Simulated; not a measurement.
# Te2Mo: P on a Te site, part 2 of 3

Aim: put P on a Te site into a supercell of Te2Mo, relax it, and see where its spin, its levels and any extra charge sit.

DFT PBE, scalar-relativistic, plane waves, PAW.

### 3 Relaxing the defect cell


The input, input.yaml:

```yaml
crystal:
  lattice:
    - [-6.33, 3.469, 0.0]
    - [-6.33, -6.938, 0.0]
    - [-0.946795, 0.0, 13.827624]
  atoms:
    - { symbol: P, position: [0.5502537005, 0.8923535397, 0.3505583226], spin: 0.5 }
    - { symbol: Te, position: [0.8788, 0.5644, 0.3516] }
    - { symbol: Te, position: [0.212134, 0.231067, 0.3516] }
    - { symbol: Te, position: [0.787866, 0.768933, 0.6484] }
    - { symbol: Te, position: [0.1212, 0.4356, 0.6484] }
    - { symbol: Te, position: [0.454534, 0.102267, 0.6484] }
    - { symbol: Te, position: [0.6908, 0.7204, 0.1045] }
    - { symbol: Te, position: [0.024134, 0.387067, 0.1045] }
    - { symbol: Te, position: [0.357466, 0.053733, 0.1045] }
    - { symbol: Te, position: [0.642534, 0.946267, 0.8955] }
    - { symbol: Te, position: [0.975866, 0.612933, 0.8955] }
    - { symbol: Te, position: [0.3092, 0.2796, 0.8955] }
    - { symbol: Te, position: [0.185334, 0.717667, 0.1486] }
    - { symbol: Te, position: [0.518666, 0.384333, 0.1486] }
    - { symbol: Te, position: [0.852, 0.051, 0.1486] }
    - { symbol: Te, position: [0.148, 0.949, 0.8514] }
    - { symbol: Te, position: [0.481334, 0.615667, 0.8514] }
    - { symbol: Te, position: [0.814666, 0.282333, 0.8514] }
    - { symbol: Te, position: [0.0458, 0.8979, 0.3955] }
    - { symbol: Te, position: [0.379134, 0.564567, 0.3955] }
    - { symbol: Te, position: [0.712466, 0.231233, 0.3955] }
    - { symbol: Te, position: [0.287534, 0.768767, 0.6045] }
    - { symbol: Te, position: [0.620866, 0.435433, 0.6045] }
    - { symbol: Te, position: [0.9542, 0.1021, 0.6045] }
    - { symbol: Mo, position: [0.7029175119, 0.9819452413, 0.512520329], spin: 0.5 }
    - { symbol: Mo, position: [0.037934, 0.643967, 0.5066] }
    - { symbol: Mo, position: [0.371266, 0.310633, 0.5066] }
    - { symbol: Mo, position: [0.6312877874, 0.6914172678, 0.4908945041], spin: 0.5 }
    - { symbol: Mo, position: [0.962066, 0.356033, 0.4934] }
    - { symbol: Mo, position: [0.2909559249, 0.0287865036, 0.4929194348], spin: 0.5 }
    - { symbol: Mo, position: [0.961134, 0.855567, 0.0074] }
    - { symbol: Mo, position: [0.294466, 0.522233, 0.0074] }
    - { symbol: Mo, position: [0.6278, 0.1889, 0.0074] }
    - { symbol: Mo, position: [0.3722, 0.8111, 0.9926] }
    - { symbol: Mo, position: [0.705534, 0.477767, 0.9926] }
    - { symbol: Mo, position: [0.038866, 0.144433, 0.9926] }
magnetization:
  spin_polarized: true
basis:
  ecutwfc: 420
  fft_grid_basis: typed
kpoints:
  mp_grid: { grid: [2, 1, 1] }
hamiltonian:
  xc: pbe
  pseudopotentials: { kind: paw }
scf:
  occupations: { method: gaussian, width: 0.05 }
output:
  forces: true
  stress: false
  eigenvalues: false
  bader: false
  write_density: false
  volumetric_format: npy
  populations: true
relax:
  adjacent_minimum: "off"
  max_steps: 30
  f_tol: 0.05
```

Started as:

```sh
> dft run input.yaml --threads 8 --pin off --max-ram 16384MiB --backend cpu --events-out ev --progress --plain --runs-dir out
```

Standard output:

```text
settings of this run that can trade accuracy for cost: output.eigenvalues: false. Do not mix this run's numbers with those of runs without the same settings; the input reference describes each key
Warning: RAYON_NUM_THREADS=8 ignored (pool sized by the plan → 8); use --threads N
Engine: dft, x86_64-unknown-linux-gnu
Pseudopotentials: kind: paw
Pseudopotential: P, paw, valence charge 5, recommended cutoff 420 eV (normal), P.paw
Pseudopotential: Te, paw, valence charge 16, recommended cutoff 420 eV (normal), Te.paw
Pseudopotential: Mo, paw, valence charge 14, recommended cutoff 420 eV (normal), Mo.paw
Functional definition: PBE
  parameter kappa = 0.804
  parameter beta = 0.06672455060314922
  exchange = pbe_x(kappa = kappa, mu = beta*pi^2/3)
  correlation = pbe_c(beta = beta)
Crystal: 36 atoms, lattice volume = 910.913 Å³
Basis set: ecut = 420 eV, 17775 PW (Γ), exchange–correlation on 100×128×192 points (8 copies of the dense FFT grid, shifted against one another)
Bands: 326, of which v1, the nominal top of the filled ones, is band 271 counted from 1 (270 counted from 0)
Symmetry: 1 space group operations
Space group: P1 (ITA 1), of the structure as read, at distance tolerance 9.7e-5 Å
Magnetic group: BNS 1.1 (UNI 1), of the structure as read, at distance tolerance 9.7e-5 Å
k-points: 2
Non-local potential: P, projectors of the file, l = 0: 2, l = 1: 2, l = 2: 2
Non-local potential: Te, projectors of the file, l = 0: 2, l = 1: 2, l = 2: 2, l = 3: 2
Non-local potential: Mo, projectors of the file, l = 0: 3, l = 1: 2, l = 2: 2, l = 3: 1
PAW form: soft (Blöchl's): semilocal exchange-correlation on the pseudo side does not see the compensation charge
PAW one-centre angular grid: P, 110 points (default); XC on 64 Gauss nodes
PAW one-centre angular grid: Te, 590 points (default); XC on 64 Gauss nodes
PAW one-centre angular grid: Mo, 590 points (default); XC on 64 Gauss nodes
Initial density: superposition of atomic densities (chi_scale 0.1, normalization cell)
Starting moments: Σ|m| = 2 μB on 4 of 36 sites
Initial wavefunctions: pseudopotential atomic-orbital guess
Functional: x = pbe(κ = 0.804, μ = 0.2195149727645171), c = pbe(β = 0.06672455060314922)
SCF iter   1: F=—  HF=-220782.284350 eV  |F-HF|=—  |Δ(HF+E_count)|=         —  Δρ=2.47e-2 (↑2.47e-2 ↓2.34e-2)  dr2=2.58e1  dr2_m=7.09e-2  M=0.506 μB ∫|m|=1.212 μB  β_m=0.30  ethr=3.10e-3  ⟨swp⟩=6.0  Hψ=4684  notcnv=0  defer=36
Mixer restart at iter 1: flushing history
preconditioner: auto → Kerker (q_TF=auto, 2.501 Å⁻¹)  [metal: Δε(μ)=0.018 eV  Ē_g=7.363 eV  σ=0.050 eV  W_gap=0.20  n_scr=236 (ndim 8)  ℏωp=18.0 eV  f_vac=0.013  D(μ)=15.11/eV (n_scr^D=74)]
spin=Collinear: Kerker preconditioning applied to the charge; magnetization (m = ρ↑ − ρ↓) channel mixes plain (no charge-response kernel on spin).
SCF iter   2: F=—  HF=-220778.425018 eV  |F-HF|=—  |Δ(HF+E_count)|=    3.86e0  Δρ=1.63e-2 (↑1.63e-2 ↓1.54e-2)  dr2=1.28e1  dr2_m=4.27e-2  M=0.511 μB ∫|m|=1.089 μB  β_m=0.53  ethr=3.10e-3  ⟨swp⟩=2.0  Hψ=1527  notcnv=0  defer=192
SCF iter   3: F=—  HF=-220775.815118 eV  |F-HF|=—  |Δ(HF+E_count)|=    2.61e0  Δρ=6.31e-3 (↑6.13e-3 ↓6.31e-3)  dr2=4.47e0  dr2_m=9.59e-3  M=0.469 μB ∫|m|=0.804 μB  β_m=0.76  ethr=2.37e-3  ⟨swp⟩=2.0  Hψ=1606  notcnv=0  defer=192
SCF iter   4: F=—  HF=-220775.109695 eV  |F-HF|=—  |Δ(HF+E_count)|=   7.05e-1  Δρ=2.83e-3 (↑2.83e-3 ↓2.74e-3)  dr2=1.24e0  dr2_m=1.72e-3  M=0.232 μB ∫|m|=0.428 μB  β_m=0.75  ethr=8.26e-4  ⟨swp⟩=2.0  Hψ=1599  notcnv=0  defer=192
SCF iter   5: F=—  HF=-220775.006797 eV  |F-HF|=—  |Δ(HF+E_count)|=   1.03e-1  Δρ=1.76e-3 (↑1.69e-3 ↓1.76e-3)  dr2=3.58e-1  dr2_m=6.62e-4  M=0.126 μB ∫|m|=0.279 μB  β_m=0.73  ethr=2.29e-4  ⟨swp⟩=2.0  Hψ=1535  notcnv=0  defer=192
SCF iter   6: F=—  HF=-220775.006099 eV  |F-HF|=—  |Δ(HF+E_count)|=   6.98e-4  Δρ=1.18e-3 (↑1.18e-3 ↓1.10e-3)  dr2=1.26e-1  dr2_m=2.33e-4  M=0.060 μB ∫|m|=0.167 μB  β_m=0.77  ethr=6.62e-5  ⟨swp⟩=2.0  Hψ=1518  notcnv=0  defer=192
preconditioner: auto → Resta (q_TF=auto, 2.501 Å⁻¹)  ε∞=7.5  [insulator: Δε(μ)=0.050 eV  Ē_g=7.086 eV  σ=0.050 eV  W_gap=0.52  n_scr=236 (ndim 8)  ℏωp=18.0 eV  f_vac=0.022  D(μ)=22.48/eV (n_scr^D=150)  ε∞_Penn≈7.5]
spin=Collinear: Resta preconditioning applied to the charge; magnetization (m = ρ↑ − ρ↓) channel mixes plain (no charge-response kernel on spin).
SCF iter   7: F=—  HF=-220775.018292 eV  |F-HF|=—  |Δ(HF+E_count)|=         —  Δρ=9.30e-4 (↑9.30e-4 ↓9.21e-4)  dr2=1.14e-1  dr2_m=2.90e-4  M=0.025 μB ∫|m|=0.075 μB  β_m=0.77  ethr=2.32e-5  ⟨swp⟩=2.0  Hψ=1908  notcnv=0  defer=192
SCF iter   8: F=—  HF=-220775.012918 eV  |F-HF|=—  |Δ(HF+E_count)|=   5.37e-3  Δρ=3.78e-4 (↑3.45e-4 ↓3.78e-4)  dr2=1.74e-2  dr2_m=3.15e-5  M=0.008 μB ∫|m|=0.030 μB  β_m=0.72  ethr=2.10e-5  ⟨swp⟩=2.0  Hψ=1472  notcnv=0  defer=192
SCF iter   9: F=—  HF=-220775.013573 eV  |F-HF|=—  |Δ(HF+E_count)|=   6.55e-4  Δρ=2.11e-4 (↑2.00e-4 ↓2.11e-4)  dr2=5.01e-3  dr2_m=5.91e-6  M=0.003 μB ∫|m|=0.017 μB  β_m=0.68  ethr=3.23e-6  ⟨swp⟩=2.0  Hψ=1458  notcnv=0  defer=192
SCF iter  10: F=—  HF=-220775.014044 eV  |F-HF|=—  |Δ(HF+E_count)|=   4.71e-4  Δρ=1.61e-4 (↑1.61e-4 ↓1.61e-4)  dr2=3.08e-3  dr2_m=1.99e-6  M=0.001 μB ∫|m|=0.010 μB  β_m=0.58  ethr=9.26e-7  ⟨swp⟩=2.0  Hψ=1478  notcnv=0  defer=192
SCF iter  11: F=—  HF=-220775.014170 eV  |F-HF|=—  |Δ(HF+E_count)|=   1.26e-4  Δρ=5.87e-5 (↑5.87e-5 ↓5.07e-5)  dr2=3.23e-4  dr2_m=1.24e-6  M=-0.001 μB ∫|m|=0.006 μB  β_m=0.79  ethr=5.69e-7  ⟨swp⟩=1.0  Hψ=1304  notcnv=0  defer=192
SCF iter  12: F=—  HF=-220775.014298 eV  |F-HF|=—  |Δ(HF+E_count)|=   1.27e-4  Δρ=5.53e-5 (↑5.53e-5 ↓5.40e-5)  dr2=3.59e-4  dr2_m=2.49e-7  M=-0.001 μB ∫|m|=0.002 μB  β_m=0.62  ethr=5.97e-8  ⟨swp⟩=2.0  Hψ=1642  notcnv=0  defer=192
SCF iter  13: F=-220775.014241 eV  HF=-220775.014282 eV  |F-HF|=4.04e-5  |Δ(HF+E_count)|=   1.59e-5  Δρ=2.14e-5 (↑2.06e-5 ↓2.14e-5)  dr2=5.00e-5  dr2_m=6.53e-8  M=-0.001 μB ∫|m|=0.002 μB  ethr=1.16e-8  ⟨swp⟩=2.5  Hψ=3347  notcnv=0
WARN: the starting moments were not kept: the SCF closed with an absolute magnetisation of 1.7e-3 μB, where they sum to 2 μB in size (4 sites). That is at most 0.1 of that sum. Measured as dr2_m measures the in/out step, that magnetisation stands 4.5e-8 eV from none, at or under the dr2_threshold of 6.3e-5 eV: it is no larger than a step whose dr2_m would equal this threshold. The system may hold no moment; this SCF shows only that its start led to no more than that. To try another start: raise the starting moments (crystal.atoms[].spin, magnetization.per_species, magnetization.initial_magnetization, or on a non-collinear deck that types none of these the spinor_matrix: blocks that start its atoms; where the total moment is fixed, keep their sum and leave initial_magnetization as it is; typed ones take the place of any that the run laid by itself, positive ones on a crystal's lanthanoids without a Hubbard term where scf.initial_density.shell_occupations: [] is typed) or, if the notice of its spin-set hold's release reads "site moments contracting" or "site moments show no strong build", lengthen the hold (scf.mixing.spin_hold: { on: { confirm: 4 } }). Each may lead to a state that holds a moment. A second SCF, from the converged charge density, with the starting moments and any scf.initial_density.shell_occupations laid on it anew, would have followed, and was not run: the deck does not ask for one (magnetization.retry_lost_moments is false, the default). To let it run, set magnetization.retry_lost_moments: true and run the deck again, where that key's refused combinations let it; where memory then withholds it, that run's warning says so.
SCF 1 converged in 13 iterations: F = -220775.014241 eV  dr2 = 5.00e-5
relax step   1: F+E_penalty+E_count = -220775.01424142 eV  Δ(F+E_penalty+E_count) = +0.000e0 eV  max|allowed force component| = 3.019e0 eV/Å  Δτ_max = 0.0000 Å  (13 SCF iters, dr2 threshold 6.25e-5 eV, accepted)
[... from here on, the SCF cycles and remarks between the steps are left out ...]
relax step   2: F+E_penalty+E_count = -220776.04089873 eV  Δ(F+E_penalty+E_count) = -1.027e0 eV  max|allowed force component| = 8.453e-1 eV/Å  Δτ_max = 0.1907 Å  (9 SCF iters, dr2 threshold 1.00e-4 eV, accepted)
relax step   3: F+E_penalty+E_count = -220776.04350304 eV  Δ(F+E_penalty+E_count) = -2.604e-3 eV  max|allowed force component| = 4.093e-1 eV/Å  Δτ_max = 0.1859 Å  (12 SCF iters, dr2 threshold 4.47e-5 eV, accepted)
relax step   4: F+E_penalty+E_count = -220776.17057647 eV  Δ(F+E_penalty+E_count) = -1.271e-1 eV  max|allowed force component| = 8.470e-2 eV/Å  Δτ_max = 0.0988 Å  (11 SCF iters, dr2 threshold 1.31e-5 eV, accepted)
relax step   5: F+E_penalty+E_count = -220776.17019521 eV  Δ(F+E_penalty+E_count) = +3.813e-4 eV  max|allowed force component| = 1.046e-1 eV/Å  Δτ_max = 0.0208 Å  (14 SCF iters, rejected (line search))
relax step   6: F+E_penalty+E_count = -220776.17540004 eV  Δ(F+E_penalty+E_count) = -4.824e-3 eV  max|allowed force component| = 3.283e-2 eV/Å  Δτ_max = 0.0104 Å  (13 SCF iters, accepted)
relax step   7: F+E_penalty+E_count = -220776.17245643 eV  Δ(F+E_penalty+E_count) = +2.944e-3 eV  max|allowed force component| = 6.494e-2 eV/Å  Δτ_max = 0.0501 Å  (17 SCF iters, rejected (line search))
relax step   8: F+E_penalty+E_count = -220776.17933616 eV  Δ(F+E_penalty+E_count) = -3.936e-3 eV  max|allowed force component| = 1.392e-2 eV/Å  Δτ_max = 0.0244 Å  (14 SCF iters, accepted)
SCF converged after 14 iterations
Magnetization: 0.0000 μB (270.5000 up, 270.5000 down)
Absolute magnetization: 0.0000 μB (∫|ρ↑−ρ↓|, with the PAW one-centre terms)
Spin contamination: 0.0000 ħ² per cell (⟨S²⟩ above its minimum at these occupations)
Per-site moments (μB) at R_I (Å): [(-7.744054113241325e-8, 0.9955316655924389), (9.319061009809183e-9, 1.1131261268774248), (5.825071573461142e-9, 1.1176497977621416), (-1.6206874406106473e-8, 1.112044004736811), (-1.3554450233401173e-9, 1.116134315628404), (-1.8490110504953302e-8, 1.112232689136238), (1.0218705652363045e-9, 1.171403106741716), (2.612109593760973e-9, 1.1631368062797496), (5.0348724558610825e-9, 1.1667017150633445), (4.01588141454091e-9, 1.1670208541955147), (-9.787386643131771e-11, 1.1647601192782209), (3.765593156111436e-10, 1.163407879011288), (-1.440590628227142e-9, 1.115103338307395), (-3.4941580960541637e-9, 1.1136265407518653), (-1.349537172426957e-9, 1.1150137367993516), (5.81018986092742e-9, 1.1141515053664712), (4.753007800953477e-10, 1.116037283815436), (6.023228397762943e-10, 1.1153356815505675), (-3.61635703041808e-9, 1.1598200604255704), (-7.257297596477516e-9, 1.1618080979052445), (-1.4714665806892192e-9, 1.1662211394952546), (-1.911689033783356e-8, 1.164851367585563), (-1.0003908213975677e-8, 1.1624756552300048), (-2.8365161841821127e-9, 1.1629074183168946), (6.9994552485914494e-9, 1.0130145633782968), (1.2578189183786245e-7, 1.112044004736811), (1.3137276303358232e-7, 1.1172347729611307), (6.943776606844483e-8, 1.008610439078003), (-1.861191947387088e-7, 1.116134315628404), (6.725066658581032e-8, 0.9955316655924389), (3.016097926356134e-8, 1.115103338307395), (2.7592515180116466e-8, 1.1136265407518653), (9.739148224395907e-9, 1.1150137367993516), (-3.8285679169806696e-8, 1.1141515053664712), (1.7838287754160433e-8, 1.116037283815436), (-3.3437515650012315e-8, 1.1153356815505675)]
Free energy (F): -220776.179336 eV
Harris-Foulkes:  -220776.179336 eV  (|F-HF|=2.59e-8)
Internal energy: -220776.172194 eV  (E = F + TS)
E sigma→0 (E₀):  -220776.175765 eV
Entropy (-TS):   -0.007142 eV (-0.198 meV/atom)
Fermi energy:    12.284758 eV
--- Per-component energies (eV) ---
  E_band       = -6892.606629
  E_kinetic    = 9525.115709
  E_local      = -44990.811755  (includes V_loc(G=0)·N_el)
  E_nonlocal   = -5378.557379
  E_hartree    = 24822.709028
  E_xc         = -5125.842567
  E_vxc        = -5209.946616  (∫ρ·V_xc dr)
  E_paw        = -146225.962863  (= ΣΔE_a)
  E_vpaw       = -10483.819638  (= ΣTr[D̂ρ^β])
  E_aug_tail   = -0.003661  (compensation charges beyond the density's cutoff)
  E_ewald      = -53402.818706
  E_smearing   = -0.007142  (= −TS)
  E_closure    = 0.000000  (closes the sum)
  Σ components = -220776.179336   (vs F -220776.179336, Δ=0.00e0)
--- Forces (eV/Å), atoms counted from 1 ---
  atom   1  P     -0.00523683    -0.00390711     0.00846901
  atom   2  Te     0.00381944    -0.00337675     0.00295216
  atom   3  Te     0.00164432     0.01042445    -0.00097406
  atom   4  Te     0.00096193    -0.00530788     0.00524910
  atom   5  Te     0.00268849     0.00005046    -0.00004564
  atom   6  Te     0.00352078     0.00298198     0.00267109
  atom   7  Te     0.00343183     0.00320658     0.00293246
  atom   8  Te     0.00851584    -0.00240507     0.00632834
  atom   9  Te     0.00154129    -0.00378382     0.00932654
  atom  10  Te    -0.00152145    -0.00093842    -0.00284685
  atom  11  Te     0.00034992     0.00221111     0.00104547
  atom  12  Te     0.00003180    -0.00190795    -0.00003823
  atom  13  Te    -0.00285855    -0.00159142     0.00351697
  atom  14  Te    -0.00053240    -0.00088081     0.00338236
  atom  15  Te     0.00053077    -0.00343067     0.00679772
  atom  16  Te     0.00170148    -0.00039799    -0.00321947
  atom  17  Te     0.00223347    -0.00238599    -0.00305273
  atom  18  Te     0.00122116     0.00017507    -0.00397128
  atom  19  Te     0.00086847    -0.00434885    -0.01392275
  atom  20  Te    -0.00208601     0.00125615    -0.00447104
  atom  21  Te    -0.00355368    -0.00170466    -0.00806734
  atom  22  Te     0.00074528     0.00112197     0.00087667
  atom  23  Te    -0.00779397    -0.00070679    -0.00031561
  atom  24  Te     0.00179307     0.00001896     0.00366801
  atom  25  Mo     0.00058787    -0.00169686    -0.00541301
  atom  26  Mo    -0.00038308     0.00642532     0.00476343
  atom  27  Mo     0.00358520     0.00094027    -0.00128797
  atom  28  Mo     0.00331526     0.00545680     0.00127008
  atom  29  Mo    -0.00703849    -0.00514266     0.00376450
  atom  30  Mo    -0.00418819     0.00455988     0.00461274
  atom  31  Mo    -0.00142235     0.00033686    -0.00743559
  atom  32  Mo    -0.00731418     0.00197242    -0.00615750
  atom  33  Mo     0.00038203     0.00509556    -0.00332507
  atom  34  Mo     0.00211319    -0.00016899    -0.00099804
  atom  35  Mo    -0.00247507    -0.00485653    -0.00251991
  atom  36  Mo     0.00083352     0.00270541    -0.00356514
  max |Σ_I F_I| component: 1.21e-5 eV/Å
--- Relaxed structure (8 steps of the walk, 6 accepted, 0 SCFs on fresh bases) ---
  F+E_penalty+E_count = -220776.17933616 eV   max|allowed force component| = 1.392e-2 eV/Å
  atoms:
    - { symbol: P, position: [0.553543113200134, 0.9025708908972809, 0.3699113059676762] }
    - { symbol: Te, position: [0.8818829194906573, 0.5740675935966182, 0.34698085220937275] }
    - { symbol: Te, position: [0.2253456877320418, 0.23128010666229137, 0.34612794432772426] }
    - { symbol: Te, position: [0.7839499681084452, 0.7666779192539823, 0.6504935891857689] }
    - { symbol: Te, position: [0.11711735485137724, 0.43282394245683176, 0.6469621500264525] }
    - { symbol: Te, position: [0.4519853522241993, 0.10206218000319453, 0.6489690273539781] }
    - { symbol: Te, position: [0.6854306428703596, 0.7209924143174082, 0.10801740274614567] }
    - { symbol: Te, position: [0.02095898792471131, 0.386024241854824, 0.1070231754733035] }
    - { symbol: Te, position: [0.35420976045774033, 0.05142777037307688, 0.10777354587186551] }
    - { symbol: Te, position: [0.6411177044386513, 0.9448725896854202, 0.8955518829880527] }
    - { symbol: Te, position: [0.9748177385863765, 0.6114085129024323, 0.8960566762536816] }
    - { symbol: Te, position: [0.3070986979965191, 0.2776683168614088, 0.8960684063984018] }
    - { symbol: Te, position: [0.18949081146483893, 0.719338800478729, 0.15218201062834313] }
    - { symbol: Te, position: [0.5227332129151326, 0.3861818710409221, 0.15297492415122985] }
    - { symbol: Te, position: [0.8521865218513096, 0.05133987095190962, 0.1531248461395924] }
    - { symbol: Te, position: [0.13921799809707683, 0.9460867344646946, 0.8500129921584608] }
    - { symbol: Te, position: [0.47380718343340844, 0.6113102272597306, 0.849798159814016] }
    - { symbol: Te, position: [0.8062750241661197, 0.2784236040767607, 0.849865690363222] }
    - { symbol: Te, position: [0.049411027272580996, 0.8984592531672415, 0.39140300246212234] }
    - { symbol: Te, position: [0.379879702586347, 0.5709623022206112, 0.39237474817142487] }
    - { symbol: Te, position: [0.7160618525728237, 0.23076603862084227, 0.39118073396213954] }
    - { symbol: Te, position: [0.28822135956403755, 0.7701501265722327, 0.6049363209292481] }
    - { symbol: Te, position: [0.6237234857729211, 0.43729192270727923, 0.6011099560416852] }
    - { symbol: Te, position: [0.9606215583958675, 0.10320805847148776, 0.6017250023603944] }
    - { symbol: Mo, position: [0.7030020195054324, 0.9758400276539532, 0.5082040924953107] }
    - { symbol: Mo, position: [0.032706457843574795, 0.6473000985776816, 0.5069252300650257] }
    - { symbol: Mo, position: [0.3719039253525035, 0.31053871705024794, 0.5052742179824903] }
    - { symbol: Mo, position: [0.6303373018609906, 0.6987693950083624, 0.48821754833848763] }
    - { symbol: Mo, position: [0.9694733852394826, 0.3576802684853805, 0.48715947313609653] }
    - { symbol: Mo, position: [0.3110951286211377, 0.019478189582281806, 0.4871374791888498] }
    - { symbol: Mo, position: [0.9619253202351259, 0.8544067811529981, 0.011027394208964569] }
    - { symbol: Mo, position: [0.29713511709728113, 0.519732285707285, 0.011020746503423705] }
    - { symbol: Mo, position: [0.6280419950248176, 0.18796351264327257, 0.01112520088603105] }
    - { symbol: Mo, position: [0.3655833217001391, 0.8099309128680596, 0.9911034937846271] }
    - { symbol: Mo, position: [0.7001065390690635, 0.47657995851730817, 0.991743611649479] }
    - { symbol: Mo, position: [0.03081674717677403, 0.14378711625595858, 0.992329756276911] }
--- Löwdin populations: 36 sites ---
  site symbol       q [e]    m [muB]
     0      P      5.1918    -0.0000
     1     Te     15.8655     0.0000
     2     Te     15.8655     0.0000
     3     Te     15.8861    -0.0000
     4     Te     15.8720    -0.0000
     5     Te     15.8880    -0.0000
     6     Te     15.9276     0.0000
     7     Te     15.9363     0.0000
     8     Te     15.9284     0.0000
     9     Te     15.9439     0.0000
    10     Te     15.9483    -0.0000
    11     Te     15.9397     0.0000
    12     Te     15.8523    -0.0000
    13     Te     15.8577    -0.0000
    14     Te     15.8441    -0.0000
    15     Te     15.8672     0.0000
    16     Te     15.8680    -0.0000
    17     Te     15.8687     0.0000
    18     Te     15.9024    -0.0000
    19     Te     15.9137    -0.0000
    20     Te     15.9181    -0.0000
    21     Te     15.9277    -0.0000
    22     Te     15.9363    -0.0000
    23     Te     15.9559    -0.0000
    24     Mo     13.9526     0.0000
    25     Mo     13.9982     0.0000
    26     Mo     13.9932     0.0000
    27     Mo     13.9590     0.0000
    28     Mo     13.9899    -0.0000
    29     Mo     13.9534     0.0000
    30     Mo     13.9960     0.0000
    31     Mo     13.9986     0.0000
    32     Mo     13.9984     0.0000
    33     Mo     13.9958    -0.0000
    34     Mo     13.9982     0.0000
    35     Mo     13.9947    -0.0000
  spilling = 0.004190 (of n_electrons = 541.000000)
settings of this run that can trade accuracy for cost: output.eigenvalues: false. Do not mix this run's numbers with those of runs without the same settings; the input reference describes each key
```

It took 91 s on 8 threads of Intel Xeon Platinum 8488C (Sapphire Rapids), shared host; peak memory 4.6 GiB.

```tsv
step	energy from step 1 (eV)	largest force component (eV/Å)
1	0.000	3.019
2	-1.027	0.845
3	-1.029	0.409
4	-1.156	0.085
5	-1.156	0.105
6	-1.161	0.033
7	-1.158	0.065
8	-1.165	0.014
```

(Continued in part 3 of 3.)
